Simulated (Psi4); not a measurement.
# C2H5Br (bromoethane): M06-L/6-31G(d) (spherical functions), part 2 of 2

Psi4 1.11. The steps go on from the part before.

## 3. The doublet cation: a single-point energy at UM06-L/6-31G(d) (spherical functions)

Input file calc.py:

```python
import psi4

psi4.set_memory(1600000000)
psi4.set_num_threads(1)
psi4.set_output_file('run.log', False)

geom = psi4.geometry("""
1 2
C
C 1 1.505599
Br 2 1.950126 1 111.57076
H 1 1.094599 2 109.36859 3 179.99616
H 1 1.090816 4 108.26178 2 121.38375
H 1 1.090824 5 108.33127 4 -117.19082
H 2 1.088071 1 112.48287 5 -57.6582
H 2 1.088063 7 109.17767 1 125.60797
symmetry c1
""")

options = {'reference': 'uks', 'puream': True, 'e_convergence': 1e-09, 'd_convergence': 1e-08, 'scf_type': 'pk', 'dft_radial_points': 99, 'dft_spherical_points': 590, 'maxiter': 200}
psi4.set_options(options)

E = psi4.energy('m06-l/6-31G*', molecule=geom)
print(f'total energy {E:.8f} hartree = {E * 27.211386:.5f} eV')
for k, v in sorted(psi4.core.scalar_variables().items()):
    print(f'{k:45s} {v:18.10f}')
```

On the command line:

```sh
$ python calc.py
```

run.log:

```text
h
    h
    h

    -----------------------------------------------------------------------

    Memory:     1.5 GiB
    Threads:    1
                ecpint, einsums, f̶o̶r̶t̶e̶, gauxc, gcp, g̶d̶m̶a̶, geometric, g̶p̶u̶_̶d̶f̶c̶c̶,
                i̶n̶t̶e̶g̶r̶a̶t̶o̶r̶x̶x̶, i̶p̶i̶, libefp, m̶d̶i̶, m̶p̶2̶d̶, m̶r̶c̶c̶, ooo,
                o̶p̶e̶n̶f̶e̶r̶m̶i̶o̶n̶p̶s̶i̶4̶, pcmsolver, p̶s̶i̶4̶f̶o̶c̶k̶c̶i̶, p̶s̶i̶x̶a̶s̶,
                p̶y̶e̶i̶n̶s̶u̶m̶s̶, r̶e̶s̶p̶, s̶i̶m̶i̶n̶t̶, s̶n̶s̶m̶p̶2̶,
                v̶2̶r̶d̶m̶_̶c̶a̶s̶s̶c̶f̶

   => Loading Basis Set <=

    Name: 6-31G*
    Role: ORBITAL
    Keyword: BASIS

         ---------------------------------------------------------
                                   SCF
                              UKS Reference
                        1 Threads,   1525 MiB Core
         ---------------------------------------------------------

  ==> Geometry <==

    Molecular point group: c1
    Full point group: C1

    Geometry (in Angstrom), charge = 1, multiplicity = 2:

       Center              X                  Y                   Z               Mass
    ------------   -----------------  -----------------  -----------------  -----------------
         C            0.000000670386     1.316605166135    -1.817184038568    12.000000000000
         C            0.000000670386     1.316605166135    -0.311585038568    12.000000000000
         BR           0.000000670386    -0.496942260549     0.405378800856    78.918337600000
         H           -0.000068538464     2.349254906043    -2.180201229179     1.007825032230
         H           -0.884292180271     0.815168416867    -2.212742993236     1.007825032230
         H            0.884391344283     0.815291466510    -2.212702318129     1.007825032230
         H           -0.886840355079     1.790191256550     0.104501144283     1.007825032230
         H            0.886741270260     1.790268443491     0.104606383962     1.007825032230

  Running in c1 symmetry.

  Rotational constants: A =      1.01679  B =      0.12709  C =      0.11797 [cm^-1]
  Rotational constants: A =  30482.71655  B =   3810.20008  C =   3536.72286 [MHz]
  Nuclear repulsion =  164.590843058370780

  Charge       = 1
  Multiplicity = 2
  Electrons    = 51
  Nalpha       = 26
  Nbeta        = 25

  ==> Algorithm <==

  SCF Algorithm Type is PK.
  DIIS enabled.
  MOM disabled.
  Fractional occupation disabled.
  Guess Type is SAD.
  Energy threshold   = 1.00e-09
  Density threshold  = 1.00e-08
  Integral threshold = 1.00e-12

  ==> Primary Basis <==

  Basis Set: 6-31G*
    Blend: 6-31G*
    Number of shells: 34
    Number of basis functions: 70
    Number of Cartesian functions: 75
    Spherical Harmonics?: true
    Max angular momentum: 2

  ==> DFT Potential <==

   => LibXC <=

    Version 7.1.2

   => Composite Functional: M06-L <=

    M06-L Meta-GGA XC Functional

    Deriv               =              1
    GGA                 =           TRUE
    Meta                =           TRUE

    Exchange Hybrid     =          FALSE
    MP2 Hybrid          =          FALSE

   => Exchange Functionals <=

    1.0000   XC_MGGA_X_M06_L

   => Correlation Functionals <=

    1.0000   XC_MGGA_C_M06_L

   => LibXC Density Thresholds  <==

    XC_MGGA_C_M06_L:  1.00E-12
    XC_MGGA_X_M06_L:  1.00E-15

   => Molecular Quadrature <=

    Radial Scheme          =       TREUTLER
    Pruning Scheme         =           NONE
    Nuclear Scheme         =       TREUTLER

    Blocking Scheme        =         OCTREE
    BS radius alpha        =              1
    Pruning alpha          =              1
    Radial Points          =             99
    Spherical Points       =            590
    Total Points           =         439426
    Total Blocks           =           3131
    Max Points             =            256
    Max Functions          =             69
    Weights Tolerance      =       1.00E-15

  ==> Integral Setup <==

  Using in-core PK algorithm.
   Calculation information:
      Number of atoms:                   8
      Number of AO shells:              34
      Number of primitives:             93
      Number of atomic orbitals:        75
      Number of basis functions:        70

      Integral cutoff                 1.00e-12
      Number of threads:                 1

  Performing in-core PK
  Using 6177710 doubles for integral storage.
  We computed 165308 shell quartets total.
  Whereas there are 177310 unique shell quartets.

  ==> DiskJK: Disk-Based J/K Matrices <==

    J tasked:                  Yes
    K tasked:                   No
    wK tasked:                  No
    Memory [MiB]:              183
    Schwarz Cutoff:          1E-12

  Cached 50.0% of DFT collocation blocks in 0.832 [GiB].

  Minimum eigenvalue in the overlap matrix is 8.6478609928E-03.
  Reciprocal condition number of the overlap matrix is 1.7244150521E-03.
    Using symmetric orthogonalization.

  ==> Pre-Iterations <==

  SCF Guess: Superposition of Atomic Densities via on-the-fly atomic UHF (no occupation information).

   -------------------------
    Irrep   Nso     Nmo
   -------------------------
     A         70      70
   -------------------------
    Total      70      70
   -------------------------

  ==> Iterations <==

                        Total Energy        Delta E     RMS |[F,P]|

   @UKS iter SAD: -2651.09783104291228   -2.65110e+03   0.00000e+00
   @UKS iter   1: -2652.19670713052255   -1.09888e+00   2.14164e-02 ADIIS/DIIS
   @UKS iter   2: -2651.75515678273086    4.41550e-01   1.94253e-02 ADIIS/DIIS
   @UKS iter   3: -2652.35443134590059   -5.99275e-01   9.34751e-03 ADIIS/DIIS
   @UKS iter   4: -2652.57729731236441   -2.22866e-01   1.46560e-03 ADIIS/DIIS
   @UKS iter   5: -2652.58009836323390   -2.80105e-03   1.11180e-03 ADIIS/DIIS
   @UKS iter   6: -2652.58336995366108   -3.27159e-03   1.27055e-04 ADIIS/DIIS
   @UKS iter   7: -2652.58339940123915   -2.94476e-05   5.79331e-05 DIIS
   @UKS iter   8: -2652.58341128314942   -1.18819e-05   3.21749e-05 DIIS
   @UKS iter   9: -2652.58341588379290   -4.60064e-06   4.22553e-06 DIIS
   @UKS iter  10: -2652.58341594655622   -6.27633e-08   2.27341e-06 DIIS
   @UKS iter  11: -2652.58341596845685   -2.19006e-08   2.93712e-07 DIIS
   @UKS iter  12: -2652.58341596908713   -6.30280e-10   1.25474e-07 DIIS
   @UKS iter  13: -2652.58341596920309   -1.15961e-10   4.23579e-08 DIIS
   @UKS iter  14: -2652.58341596923174   -2.86491e-11   3.46151e-08 DIIS
   @UKS iter  15: -2652.58341596927221   -4.04725e-11   3.24054e-08 DIIS
   @UKS iter  16: -2652.58341596939181   -1.19599e-10   2.83729e-08 DIIS
   @UKS iter  17: -2652.58341596956643   -1.74623e-10   1.62723e-08 DIIS
   @UKS iter  18: -2652.58341596961509   -4.86580e-11   5.56770e-09 DIIS
  Energy and wave function converged.

  ==> Post-Iterations <==

   Electrons on quadrature grid:
      Nalpha   =   25.9999989048 ; deviation = -1.095e-06
      Nbeta    =   24.9999988987 ; deviation = -1.101e-06
      Ntotal   =   50.9999978035 ; deviation = -2.196e-06

   @Spin Contamination Metric:   2.887218060E-03
   @S^2 Expected:                7.500000000E-01
   @S^2 Observed:                7.528872181E-01
   @S   Expected:                5.000000000E-01
   @S   Observed:                5.000000000E-01

    Orbital Energies [Eh]
    ---------------------

    Alpha Occupied:

       1A   -482.423118     2A    -62.716939     3A    -56.428215
       4A    -56.425398     5A    -56.421292     6A    -10.354703
       7A    -10.256863     8A     -9.031112     9A     -6.803803
      10A     -6.798364    11A     -6.783638    12A     -2.856972
      13A     -2.856970    14A     -2.845809    15A     -2.841863
      16A     -2.838994    17A     -1.066656    18A     -0.942105
      19A     -0.811031    20A     -0.677109    21A     -0.649542
      22A     -0.601999    23A     -0.578168    24A     -0.548882
      25A     -0.537932    26A     -0.526981

    Alpha Virtual:

      27A     -0.270121    28A     -0.100489    29A     -0.082576
      30A     -0.041625    31A     -0.024005    32A     -0.018017
      33A     -0.017392    34A      0.055126    35A      0.125079
      36A      0.126554    37A      0.144586    38A      0.199983
      39A      0.216532    40A      0.252393    41A      0.263019
      42A      0.356155    43A      0.374887    44A      0.385431
      45A      0.476957    46A      0.524449    47A      0.574902
      48A      0.578470    49A      0.635469    50A      0.684558
      51A      0.688631    52A      0.710218    53A      0.722612
      54A      0.925963    55A      1.238848    56A      1.257940
      57A      1.289712    58A      1.662165    59A      1.682680
      60A      1.682909    61A      1.909707    62A      1.941160
      63A      2.043117    64A      2.050561    65A      2.388648
      66A      4.452192    67A      4.459141    68A      4.517284
      69A      4.536805    70A      4.705194

    Beta Occupied:

       1A   -482.420836     2A    -62.715815     3A    -56.423924
       4A    -56.423447     5A    -56.419852     6A    -10.353919
       7A    -10.256751     8A     -9.028754     9A     -6.798367
      10A     -6.796658    11A     -6.782061    12A     -2.851649
      13A     -2.851280    14A     -2.841185    15A     -2.840404
      16A     -2.836489    17A     -1.040883    18A     -0.928128
      19A     -0.805012    20A     -0.662504    21A     -0.640868
      22A     -0.597571    23A     -0.544821    24A     -0.542548
      25A     -0.513822

    Beta Virtual:

      26A     -0.495680    27A     -0.261136    28A     -0.099040
      29A     -0.075166    30A     -0.040906    31A     -0.022106
      32A     -0.017318    33A     -0.015503    34A      0.058720
      35A      0.127390    36A      0.129504    37A      0.144691
      38A      0.222272    39A      0.232458    40A      0.294994
      41A      0.315746    42A      0.359113    43A      0.383893
      44A      0.392480    45A      0.478627    46A      0.539356
      47A      0.583273    48A      0.588512    49A      0.646461
      50A      0.685649    51A      0.705885    52A      0.718856
      53A      0.725408    54A      0.927446    55A      1.241809
      56A      1.261460    57A      1.297509    58A      1.664363
      59A      1.689722    60A      1.693249    61A      1.916962
      62A      1.953779    63A      2.044863    64A      2.058637
      65A      2.392253    66A      4.454972    67A      4.466531
      68A      4.525073    69A      4.540731    70A      4.707999

    Final Occupation by Irrep:
              A
    DOCC [    25 ]
    SOCC [     1 ]
    NA   [    26 ]
    NB   [    25 ]

  @UKS Final Energy: -2652.58341596961509

   => Energetics <=

    Nuclear Repulsion Energy =            164.5908430583707798
    One-Electron Energy =               -4000.1958900260015071
    Two-Electron Energy =                1286.6671324583098794
    DFT Exchange-Correlation Energy =    -103.6455014602941702
    Empirical Dispersion Energy =           0.0000000000000000
    VV10 Nonlocal Energy =                  0.0000000000000000
    Total Energy =                      -2652.5834159696150891

  UHF NO Occupations:
  HONO-2 :   24  A 1.9997593
  HONO-1 :   25  A 1.9991394
  HONO-0 :   26  A 1.0000000
  LUNO+0 :   27  A 0.0008606
  LUNO+1 :   28  A 0.0002407
  LUNO+2 :   29  A 0.0002113
  LUNO+3 :   30  A 0.0000762

Computation Completed

Properties will be evaluated at   0.000000,   0.000000,   0.000000 [a0]

Properties computed using the SCF density matrix

 Multipole Moments:

 ------------------------------------------------------------------------------------
     Multipole            Electronic (a.u.)      Nuclear  (a.u.)        Total (a.u.)
 ------------------------------------------------------------------------------------

 L = 1.  Multiply by 2.5417464519 to convert [e a0] to [Debye]
 Dipole X            :         -0.0000306           -0.0000698           -0.0001004
 Dipole Y            :        -10.3083574           11.2749704            0.9666130
 Dipole Z            :          9.0485941           -9.4125283           -0.3639342
 Magnitude           :                                                    1.0328547

 ------------------------------------------------------------------------------------

	total time  =         33 seconds =       0.55 minutes
```

Standard output:

```text
total energy -2652.58341597 hartree = -72180.47123 eV
CURRENT ENERGY                                  -2652.5834159696
CURRENT REFERENCE ENERGY                        -2652.5834159696
DD SOLVATION ENERGY                                 0.0000000000
DFT FUNCTIONAL TOTAL ENERGY                     -2652.5834159696
DFT TOTAL ENERGY                                -2652.5834159696
DFT VV10 ENERGY                                     0.0000000000
DFT XC ENERGY                                    -103.6455014603
GRID ELECTRONS ALPHA                               25.9999989048
GRID ELECTRONS BETA                                24.9999988987
GRID ELECTRONS TOTAL                               50.9999978035
NUCLEAR REPULSION ENERGY                          164.5908430584
ONE-ELECTRON ENERGY                             -4000.1958900260
PCM POLARIZATION ENERGY                             0.0000000000
PE ENERGY                                           0.0000000000
SCF ITERATION ENERGY                            -2652.5834159696
SCF ITERATIONS                                     18.0000000000
SCF TOTAL ENERGY                                -2652.5834159696
TWO-ELECTRON ENERGY                              1286.6671324583
XC GRID RADIAL POINTS                              99.0000000000
XC GRID SPHERICAL POINTS                          590.0000000000
XC GRID TOTAL POINTS                           439426.0000000000
```

Wall time 35 s (1 thread of AMD EPYC 9R45 (Zen 5), shared host); peak memory 1.2 GiB.

## 4. Outcome

This closing draws on all 2 parts.

At M06-L/6-31G* (spherical functions):

| quantity | value |
| --- | --- |
| singlet C2H5Br: total energy | -2652.95363 Eh |
| singlet C2H5Br: dipole moment | 2.08 D |
| singlet C2H5Br: HOMO energy | -6.66 eV |
| singlet C2H5Br: LUMO energy | -0.32 eV |
| singlet C2H5Br: HOMO–LUMO gap | 6.34 eV |
| singlet C2H5Br: largest force on an atom | 0.286 eV/Å |
| doublet cation: total energy | -2652.58342 Eh |
| doublet cation: HOMO energy (highest over α and β) | -13.98 eV |
| doublet cation: LUMO energy (lowest over α and β) | -13.49 eV |
| doublet cation: ⟨S²⟩ | 0.753 |
| vertical ionisation energy (to the doublet cation) | 10.074 eV |

What this shows: Removing an electron at fixed nuclei costs 10.07 eV (232 kcal/mol). The largest force (singlet C2H5Br) is 0.29 eV/Å: the shape isn't a stationary point for this species at this level. −ε(HOMO) before ionisation, 6.66 eV, is 3.42 eV below this ionisation energy. At M06-L/6-31G*: Experiment gives 2.03 D for the dipole moment (NIST CCCBDB), so the computed value is 0.05 D (2.4 %) too high.
